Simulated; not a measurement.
# Excited configurations of Fe

Aim: excitation energies and quantum defects of the outer electron of Fe, by total-energy differences.

Method: non-relativistic Kohn-Sham, PBEsol, spin-polarised, spherical densities, point nucleus; open shells are filled with parallel spins first. Code: a radial shooting solver on a logarithmic mesh, Libxc functionals.

1 further run of the same task is left out (it didn't finish).

### Step 1. The system

```
element       : iron (Z = 26)
charge        : 0
electrons     : 26
configuration : [Ar] 3d6 4s2
```

The outer shells:

Fe
```
[Ar] core
3d [↑↓][↑ ][↑ ][↑ ][↑ ]
4s [↑↓]
```

### Step 2. Ground configuration: [Ar] 3d6 4s2

The run's settings:

```text
Z 26
configuration [Ar] 3d6 4s2
relativity non-relativistic
functional pbe_sol,pbe_sol
spin polarised
nucleus point
```

### Step 3. The ion: [Ar] 3d6 4s1

The run's settings:

```text
Z 26
configuration [Ar] 3d6 4s1
relativity non-relativistic
functional pbe_sol,pbe_sol
spin polarised
nucleus point
```

### Step 4. Outer electron in 4d: [Ar] 3d6 4s1 4d1

The run's settings:

```text
Z 26
configuration [Ar] 3d6 4s1 4d1
relativity non-relativistic
functional pbe_sol,pbe_sol
spin polarised
nucleus point
```

### Step 5. Outer electron in 4f: [Ar] 3d6 4s1 4f1

The run's settings:

```text
Z 26
configuration [Ar] 3d6 4s1 4f1
relativity non-relativistic
functional pbe_sol,pbe_sol
spin polarised
nucleus point
```

### Step 6. Outer electron in 5s: [Ar] 3d6 4s1 5s1

The run's settings:

```text
Z 26
configuration [Ar] 3d6 4s1 5s1
relativity non-relativistic
functional pbe_sol,pbe_sol
spin polarised
nucleus point
```

### Step 7. Outer electron in 5d: [Ar] 3d6 4s1 5d1

The run's settings:

```text
Z 26
configuration [Ar] 3d6 4s1 5d1
relativity non-relativistic
functional pbe_sol,pbe_sol
spin polarised
nucleus point
```

### Step 8. Outer electron in 5f: [Ar] 3d6 4s1 5f1

The run's settings:

```text
Z 26
configuration [Ar] 3d6 4s1 5f1
relativity non-relativistic
functional pbe_sol,pbe_sol
spin polarised
nucleus point
```

### Step 9. Outer electron in 6s: [Ar] 3d6 4s1 6s1

The run's settings:

```text
Z 26
configuration [Ar] 3d6 4s1 6s1
relativity non-relativistic
functional pbe_sol,pbe_sol
spin polarised
nucleus point
```

### Step 10. Outer electron in 6p: [Ar] 3d6 4s1 6p1

The run's settings:

```text
Z 26
configuration [Ar] 3d6 4s1 6p1
relativity non-relativistic
functional pbe_sol,pbe_sol
spin polarised
nucleus point
```

### Step 11. Outer electron in 6d: [Ar] 3d6 4s1 6d1

The run's settings:

```text
Z 26
configuration [Ar] 3d6 4s1 6d1
relativity non-relativistic
functional pbe_sol,pbe_sol
spin polarised
nucleus point
```

### Step 12. Outer electron in 6f: [Ar] 3d6 4s1 6f1

The run's settings:

```text
Z 26
configuration [Ar] 3d6 4s1 6f1
relativity non-relativistic
functional pbe_sol,pbe_sol
spin polarised
nucleus point
```

### Step 13. Outer electron in 7p: [Ar] 3d6 4s1 7p1

The run's settings:

```text
Z 26
configuration [Ar] 3d6 4s1 7p1
relativity non-relativistic
functional pbe_sol,pbe_sol
spin polarised
nucleus point
```

### Step 14. Outer electron in 7d: [Ar] 3d6 4s1 7d1

The run's settings:

```text
Z 26
configuration [Ar] 3d6 4s1 7d1
relativity non-relativistic
functional pbe_sol,pbe_sol
spin polarised
nucleus point
```

Before running it: what results should come out? Wanted: for each run, outer orbital; excitation; binding; n*; quantum defect; <r>.

As calculated:

```csv
outer orbital,excitation (eV),binding (eV),n*,quantum defect,<r> (bohr)
4d,5.978,1.709,2.822,1.178,9.380
4f,6.739,0.948,3.789,0.211,16.86
5s,4.979,2.707,2.242,2.758,8.034
5d,6.596,1.091,3.531,1.469,17.80
5f,7.029,0.658,4.548,0.452,28.63
6s,6.271,1.416,3.100,2.900,15.79
6p,6.567,1.120,3.486,2.514,19.13
6d,6.957,0.730,4.317,1.683,28.67
6f,7.208,0.479,5.328,0.672,42.86
7p,6.953,0.733,4.307,2.693,30.48
7d,7.168,0.519,5.121,1.879,42.21
```

Binding is E(ion) − E, and n* = 1/√(2·binding) in atomic units. The Δ-SCF energy to the ion that was run is 7.687 eV (NIST's first ionisation energy, to the ion's ground state: 7.902 eV, measured). Mean quantum defects: d 1.55, f 0.44, s 2.83, p 2.60. They fall with l, since high-l orbitals stay out of the core. Self-interaction in the functional shifts them, so they are the method's values and not measured ones. Open shells are spherical and high-spin; term and fine-structure splittings are not resolved.

**Sources of the measured values.**

From NIST: ionisation energy of Fe 7.90247 eV.

Time and hardware: 13 timed runs behind this took 0.11 to 0.39 s of wall time each (median 0.16 s), on one thread (processor not recorded).
